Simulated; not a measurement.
# LiBH4: gradients and densities at the nuclei

Wanted: quadrupolar parameters for every site of LiBH4, with a sense of how robust they are. The cell is a COD entry (listed for 535 K). Planned: a single point, then a relaxation, then r2SCAN, then a check of shift.

The COD cell was measured well above room temperature, so it is larger than a cold one.

Computed with an electronic-structure code (DFT, PBE, plane-wave PAW, default files, scalar-relativistic, as far as a step names no other, unless a step's input says otherwise).

1 further run of the same task is left out (it didn't finish).

## (1) Starting point

It takes space group P6_3mc (No. 186, hexagonal). Conventional cell: a = 4.323 Å, b = 4.323 Å, c = 7.037 Å, α = 90.00°, β = 90.00°, γ = 120.00°. Li (site symmetry 3m) has 9 H at 2.35 to 2.57 Å and 3 B at 2.55 Å as nearest neighbours. B (site symmetry 3m) has 4 H at 1.05 to 1.11 Å as nearest neighbours. Around H (site symmetry 3m) lie 1 B at 1.11 Å. H (site symmetry m) has 1 B at 1.05 Å as nearest neighbours.

Structure file:

```xyz
12
Lattice="4.3228 0.0000 0.0000 -2.1614 3.7437 0.0000 0.0000 0.0000 7.0368" Properties=species:S:1:pos:R:3 pbc="T T T"
Li    0.0000    2.4958    0.0000
Li    2.1614    1.2479    3.5184
B     0.0000    2.4958    4.0321
B     2.1614    1.2479    0.5137
H     0.0000    2.4958    2.9203
H     2.1614    1.2479    6.4387
H     0.0000    1.5162    4.4050
H     3.0097    0.7581    0.8866
H     0.8483    2.9856    4.4050
H     2.1614    2.2275    0.8866
H    -0.8483    2.9856    4.4050
H     1.3130    0.7581    0.8866
```

## (2) First run, atoms as given

input.yaml

```yaml
crystal:
  lattice:
    - [4.3227980014, 0.0, 0.0]
    - [-2.1613990007, 3.7436528847, 0.0]
    - [0.0, 0.0, 7.0368]
  atoms:
    - { symbol: Li, position: [0.3333333333, 0.6666666667, 0.0] }
    - { symbol: Li, position: [0.6666666667, 0.3333333333, 0.5] }
    - { symbol: B, position: [0.3333333333, 0.6666666667, 0.573] }
    - { symbol: B, position: [0.6666666667, 0.3333333333, 0.073] }
    - { symbol: H, position: [0.3333333333, 0.6666666667, 0.415] }
    - { symbol: H, position: [0.6666666667, 0.3333333333, 0.915] }
    - { symbol: H, position: [0.2025, 0.405, 0.626] }
    - { symbol: H, position: [0.7975, 0.2025, 0.126] }
    - { symbol: H, position: [0.595, 0.7975, 0.626] }
    - { symbol: H, position: [0.7975, 0.595, 0.126] }
    - { symbol: H, position: [0.2025, 0.7975, 0.626] }
    - { symbol: H, position: [0.405, 0.2025, 0.126] }
kpoints:
  mp_grid: { grid: [7, 7, 4] }
scf:
  occupations: { method: fermi_dirac, width: 0.02 }
hamiltonian:
  xc: pbe
  pseudopotentials: { kind: paw }
output:
  forces: true
  stress: true
  populations: true
  efg:
    quadrupole_moments_barn: { Li: -0.0401, B: 0.04059, H: 0.00285783 }
    contact_densities: true
  write_density: true
  write_potential: true
  elf: true
  volumetric_format: npy
```

Run with:

```
dft run input.yaml --threads 1 --pin off --max-ram 2560MiB --backend cpu --events-out ev --progress --plain --runs-dir out
```

Standard output:

```text
Warning: RAYON_NUM_THREADS=1 ignored (pool sized by the plan → 1); use --threads N
Engine: dft, x86_64-unknown-linux-gnu
Pseudopotentials: kind: paw
Pseudopotential: Li, paw, valence charge 3, recommended cutoff 420 eV (normal), Li.paw
Pseudopotential: B, paw, valence charge 3, recommended cutoff 420 eV (normal), B.paw
Pseudopotential: H, paw, valence charge 1, recommended cutoff 420 eV (normal), H.paw
Functional definition: PBE
  parameter kappa = 0.804
  parameter beta = 0.06672455060314922
  exchange = pbe_x(kappa = kappa, mu = beta*pi^2/3)
  correlation = pbe_c(beta = beta)
Crystal: 12 atoms, lattice volume = 113.877 Å³
Basis set: ecut = 420 eV, 2249 PW (Γ), exchange–correlation on 60×60×96 points (8 copies of the dense FFT grid, shifted against one another)
Bands: 22, of which v1, the nominal top of the filled ones, is band 10 counted from 1 (9 counted from 0)
Symmetry: 12 space group operations
Space group: P63mc (ITA 186), of the structure as read, at distance tolerance 4.8e-5 Å
k-points: 24 of 196 (time reversal used)
Non-local potential: Li, projectors of the file, l = 0: 3, l = 1: 2, l = 2: 1
Non-local potential: B, projectors of the file, l = 0: 2, l = 1: 2, l = 2: 1
Non-local potential: H, projectors of the file, l = 0: 2, l = 1: 1
PAW form: soft (Blöchl's): semilocal exchange-correlation on the pseudo side does not see the compensation charge
PAW one-centre angular grid: Li, 110 points (default); XC on 64 Gauss nodes
PAW one-centre angular grid: B, 110 points (default); XC on 64 Gauss nodes
PAW one-centre angular grid: H, 110 points (default); XC on 64 Gauss nodes
Initial density: superposition of atomic densities (neutral atoms: chi_scale 0, normalization atom), corrected by the library's trained network
Initial wavefunctions: pseudopotential atomic-orbital guess
Functional: x = pbe(κ = 0.804, μ = 0.2195149727645171), c = pbe(β = 0.06672455060314922)
SCF iter   1: F=—  HF=-848.657629 eV  |F-HF|=—  |Δ(HF+E_count)|=         —  Δρ=8.42e-4  dr2=3.46e-4  ethr=1.77e-3  ⟨swp⟩=6.2  Hψ=2999  notcnv=0  defer=11
preconditioner: auto → Resta (q_TF=auto, 2.042 Å⁻¹)  ε∞=2.2  [insulator: Δε(μ)=7.087 eV  Ē_g=12.633 eV  σ=0.020 eV  W_gap=1.00  n_scr=22 (ndim 8)  ℏωp=13.9 eV  f_vac=0.050  D(μ)=0.00/eV (n_scr^D=0)  ε∞_Penn≈2.2]
SCF iter   2: F=—  HF=-848.660077 eV  |F-HF|=—  |Δ(HF+E_count)|=   2.45e-3  Δρ=4.87e-4  dr2=1.36e-4  ethr=1.73e-6  ⟨swp⟩=2.2  Hψ=1105  notcnv=0  defer=105
SCF iter   3: F=—  HF=-848.661182 eV  |F-HF|=—  |Δ(HF+E_count)|=   1.10e-3  Δρ=8.71e-5  dr2=5.99e-6  ethr=6.80e-7  ⟨swp⟩=2.0  Hψ=798  notcnv=0  defer=105
SCF iter   4: F=—  HF=-848.661060 eV  |F-HF|=—  |Δ(HF+E_count)|=   1.22e-4  Δρ=3.16e-5  dr2=8.11e-7  ethr=3.00e-8  ⟨swp⟩=2.5  Hψ=662  notcnv=0  defer=105
iter 5 did not close the SCF: its close was put off for the readings that it lacked (scf_convergence_deferred on its scf_iter line)
SCF iter   5: F=-848.661062 eV  HF=-848.661062 eV  |F-HF|=8.52e-10  |Δ(HF+E_count)|=   2.46e-6  Δρ=6.50e-6  dr2=5.04e-8  ethr=4.05e-9  ⟨swp⟩=2.0  Hψ=615  notcnv=0  defer=105
SCF iter   6: F=-848.661062 eV  HF=-848.661062 eV  |F-HF|=4.02e-9  |Δ(HF+E_count)|=   1.33e-8  Δρ=1.77e-6  dr2=2.66e-9  ethr=2.52e-10  ⟨swp⟩=11.0  Hψ=3155  notcnv=0
SCF 1 converged in 6 iterations: F = -848.661062 eV  dr2 = 2.66e-9
SCF converged after 6 iterations
Free energy (F): -848.661062 eV
Harris-Foulkes:  -848.661062 eV  (|F-HF|=4.02e-9)
Internal energy: -848.661062 eV  (E = F + TS)
E sigma→0 (E₀):  -848.661062 eV
Fermi energy:    0.417957 eV
--- Per-component energies (eV) ---
  E_band       = -272.212658
  E_kinetic    = 277.112846
  E_local      = -690.238302  (includes V_loc(G=0)·N_el)
  E_nonlocal   = -25.906321
  E_hartree    = 205.846575
  E_xc         = -165.404804
  E_vxc        = -206.245702  (∫ρ·V_xc dr)
  E_paw        = -205.748224  (= ΣΔE_a)
  E_vpaw       = -38.616572  (= ΣTr[D̂ρ^β])
  E_aug_tail   = -0.011918  (compensation charges beyond the density's cutoff)
  E_ewald      = -244.310914
  E_smearing   = -0.000000  (= −TS)
  E_closure    = 0.000000  (closes the sum)
  Σ components = -848.661062   (vs F -848.661062, Δ=0.00e0)
--- Forces (eV/Å), atoms counted from 1 ---
  atom   1  Li     0.00000000    -0.00000000     0.13636225
  atom   2  Li     0.00000000     0.00000000     0.13636225
  atom   3  B      0.00000000     0.00000000    -2.63321623
  atom   4  B      0.00000000    -0.00000000    -2.63321623
  atom   5  H     -0.00000000    -0.00000000    -3.02879739
  atom   6  H      0.00000000     0.00000000    -3.02879739
  atom   7  H     -0.00000000    -5.24476681     1.84185577
  atom   8  H      4.54210130    -2.62238341     1.84185577
  atom   9  H      4.54210130     2.62238341     1.84185577
  atom  10  H     -0.00000000     5.24476681     1.84185577
  atom  11  H     -4.54210130     2.62238341     1.84185577
  atom  12  H     -4.54210130    -2.62238341     1.84185577
  max |Σ_I F_I| component: 1.68e-4 eV/Å
--- Stress (GPa, compression-positive) ---
       17.975358       0.000000       0.000000
        0.000000      17.975358      -0.000000
        0.000000       0.000000      13.207126
  P = ⅓ Tr σ = 16.3859 GPa (163.859 kbar)
--- PAW observables at the nuclei: V_zz in 10²¹ V/m², potentials from the cell's mean, atoms counted from 1 ---
  atom   1  Li V_zz =    +0.088771   η = 0.0000   by run symmetry: allowed   C_q = -0.0861 MHz
            electrostatic potential = -159.505791 V   contact ρ = 94.149650 e/Å³
  atom   2  Li V_zz =    +0.088771   η = 0.0000   by run symmetry: allowed   C_q = -0.0861 MHz
            electrostatic potential = -159.505791 V   contact ρ = 94.149650 e/Å³
  atom   3  B  V_zz =    +0.239431   η = 0.0000   by run symmetry: allowed   C_q = +0.2350 MHz
            electrostatic potential = -320.183551 V   contact ρ = 486.839933 e/Å³
  atom   4  B  V_zz =    +0.239431   η = 0.0000   by run symmetry: allowed   C_q = +0.2350 MHz
            electrostatic potential = -320.183551 V   contact ρ = 486.839933 e/Å³
  atom   5  H  V_zz =    +3.047656   η = 0.0000   by run symmetry: allowed   C_q = +0.2106 MHz
            electrostatic potential = -36.022689 V   contact ρ = 3.411719 e/Å³
  atom   6  H  V_zz =    +3.047656   η = 0.0000   by run symmetry: allowed   C_q = +0.2106 MHz
            electrostatic potential = -36.022689 V   contact ρ = 3.411719 e/Å³
  atom   7  H  V_zz =    +4.049424   η = 0.0110   by run symmetry: allowed   C_q = +0.2798 MHz
            electrostatic potential = -35.982931 V   contact ρ = 3.642315 e/Å³
  atom   8  H  V_zz =    +4.049424   η = 0.0110   by run symmetry: allowed   C_q = +0.2798 MHz
            electrostatic potential = -35.982931 V   contact ρ = 3.642315 e/Å³
  atom   9  H  V_zz =    +4.049424   η = 0.0110   by run symmetry: allowed   C_q = +0.2798 MHz
            electrostatic potential = -35.982931 V   contact ρ = 3.642315 e/Å³
  atom  10  H  V_zz =    +4.049424   η = 0.0110   by run symmetry: allowed   C_q = +0.2798 MHz
            electrostatic potential = -35.982931 V   contact ρ = 3.642315 e/Å³
  atom  11  H  V_zz =    +4.049424   η = 0.0110   by run symmetry: allowed   C_q = +0.2798 MHz
            electrostatic potential = -35.982931 V   contact ρ = 3.642315 e/Å³
  atom  12  H  V_zz =    +4.049424   η = 0.0110   by run symmetry: allowed   C_q = +0.2798 MHz
            electrostatic potential = -35.982931 V   contact ρ = 3.642315 e/Å³
--- Band table (eV; the first three rows and the last of 24) ---
  k-point 0: bands = ["-47.0388", "-47.0387", "-9.9462", "-9.3997", "-4.6784", "-3.3814", "-3.3814", "-3.3182", "-3.3182", "-3.1294", "3.9472", "4.7454", "6.1310", "6.1310", "6.1605", "6.1605", "6.2851", "6.7166", "8.7706", "9.8802", "9.8802", "10.8461"]
  k-point 1: bands = ["-47.0388", "-47.0387", "-9.8779", "-9.4942", "-4.4543", "-3.3716", "-3.3716", "-3.3656", "-3.3271", "-3.3271", "4.1812", "4.7942", "5.9879", "6.0741", "6.0741", "6.0988", "6.0988", "6.2176", "9.6158", "10.3615", "10.3615", "11.0472"]
  k-point 2: bands = ["-47.0387", "-47.0387", "-9.6988", "-9.6988", "-3.9161", "-3.9161", "-3.3491", "-3.3491", "-3.3491", "-3.3491", "4.6691", "4.6691", "5.7384", "5.7384", "6.0310", "6.0310", "6.0310", "6.0310", "10.7096", "10.7096", "11.5328", "11.5328"]
  k-point 23: bands = ["-47.0386", "-47.0386", "-9.2795", "-9.2795", "-4.5590", "-4.5590", "-4.1253", "-4.1253", "-3.3520", "-3.3520", "4.9837", "4.9837", "5.7480", "5.7480", "6.0832", "6.0832", "7.6475", "7.6475", "9.0333", "9.0333", "11.4721", "11.4721"]
--- Löwdin populations: 12 sites ---
  site symbol       q [e]
     0     Li      2.0758
     1     Li      2.0758
     2      B      4.0958
     3      B      4.0958
     4      H      0.9537
     5      H      0.9537
     6      H      0.9345
     7      H      0.9345
     8      H      0.9345
     9      H      0.9345
    10      H      0.9345
    11      H      0.9345
  spilling = 0.007134 (of n_electrons = 20.000000)
```

Run time: 7.7 s. Hardware: 1 thread of Intel Xeon Platinum 8259CL at 2.50GHz (Skylake/Cascade Lake), shared host; peak memory 0.41 GiB.

State: gap on the mesh 7.08 eV, largest force 5.559 eV/Å, pressure 16.4 GPa.

The printed gradients, by site:

| site | atoms | first shell | V_zz (10²¹ V/m²) | η | C_Q (MHz) |
| --- | --- | --- | --- | --- | --- |
| Li | 1, 2 | 13 H at 2.35–2.92 Å; also 3 B at 2.55 Å | 0.089 | 0.00 | -0.086 (⁷Li) |
| B | 3, 4 | 4 H at 1.05–1.11 Å | 0.24 | 0.00 | 0.235 (¹¹B) |
| H5 | 5, 6 | 1 B at 1.11 Å | 3.05 | 0.00 | 0.211 (²H) |
| H7 | 7, 8, 9, 10, … | 1 B at 1.05 Å | 4.05 | 0.01 | 0.280 (²H) |

Conventions: |V_zz| ≥ |V_yy| ≥ |V_xx|, η = (V_xx − V_yy)/V_zz, C_Q = eQV_zz/h. Nuclear quadrupole moments: year-2017 set (Pyykkö).

Direction of the V_zz axis (Cartesian unit vector):

```
site  atom     x     y      z
  Li     1  0.00  0.00   1.00
   B     3  0.00  0.00   1.00
  H5     5  0.00  0.00   1.00
  H7     7  0.00  0.94  -0.35
```

Density in a lattice plane of the grid's cell (edges 4.32 and 7.04 Å, at 0.333 of the third edge), which holds Li and B and H.

Values in e/Å³, 12 rows by 8 columns:
```
0.03 0.01 0.01 0.05 0.25 1.63 0.93 0.15
0.02 0.01 0.01 0.02 0.08 0.23 0.18 0.05
0.04 0.07 0.06 0.03 0.02 0.03 0.03 0.02
0.13 0.51 0.38 0.09 0.02 0.01 0.02 0.03
0.16 0.60 0.45 0.11 0.04 0.24 0.11 0.05
0.07 0.14 0.12 0.06 0.09 6.78 3.28 0.05
0.03 0.05 0.04 0.02 0.02 0.24 0.11 0.02
0.02 0.02 0.02 0.02 0.02 0.02 0.02 0.02
0.04 0.02 0.02 0.05 0.10 0.11 0.11 0.09
0.13 0.03 0.05 0.24 0.60 0.60 0.64 0.50
0.16 0.04 0.06 0.30 0.92 0.57 0.90 0.69
0.07 0.02 0.03 0.12 0.41 1.07 0.85 0.28
```
Columns run along the first of these edges and rows up along the second, over one cell in 8 and 12 even steps from the bottom left corner. Atoms in the plane (fractional): Li at (0.67, 0.50), B at (0.67, 0.07), H at (0.67, 0.92).

ELF in the same plane.

Ten even steps from ' ' (0.00) to '@' (1.00):
```
..        ::==##@@@@@@@@**==
          ..++@@@@@@@@@@%%==
            --%%@@@@@@@@##::
    ....      ::##@@%%**..  
..**%%%%==..      ....      
##@@@@@@%%++..            ::
%%@@@@@@@@##::            ==
%%@@@@@@@@##::    ....    ==
##%%@@@@%%++..  ++@@@@--  ::
--++****==::    %%@@@@**    
..::----::..    **@@@@==    
  ::::::..        ::..      
    ....                    
              ............  
..        --++++--::--==++==
##::    --##%%%%++====**%%%%
%%--    **@@@@@@**--==##@@@@
%%==  ..**@@@@%%==  ..**@@@@
##::    ==####**::    ==####
--..    ::====++**####**++==
```
Columns run along the first of these edges and rows up along the second, over one cell in 14 and 20 even steps from the bottom left corner. Atoms in the plane (fractional): Li at (0.67, 0.50), B at (0.67, 0.07), H at (0.67, 0.92).

Both are smooth fields of the valence electrons: close to the nuclei they are not physical.

The highest ELF values outside the cores: 1.00 at H.

[end of part 1 of 3]
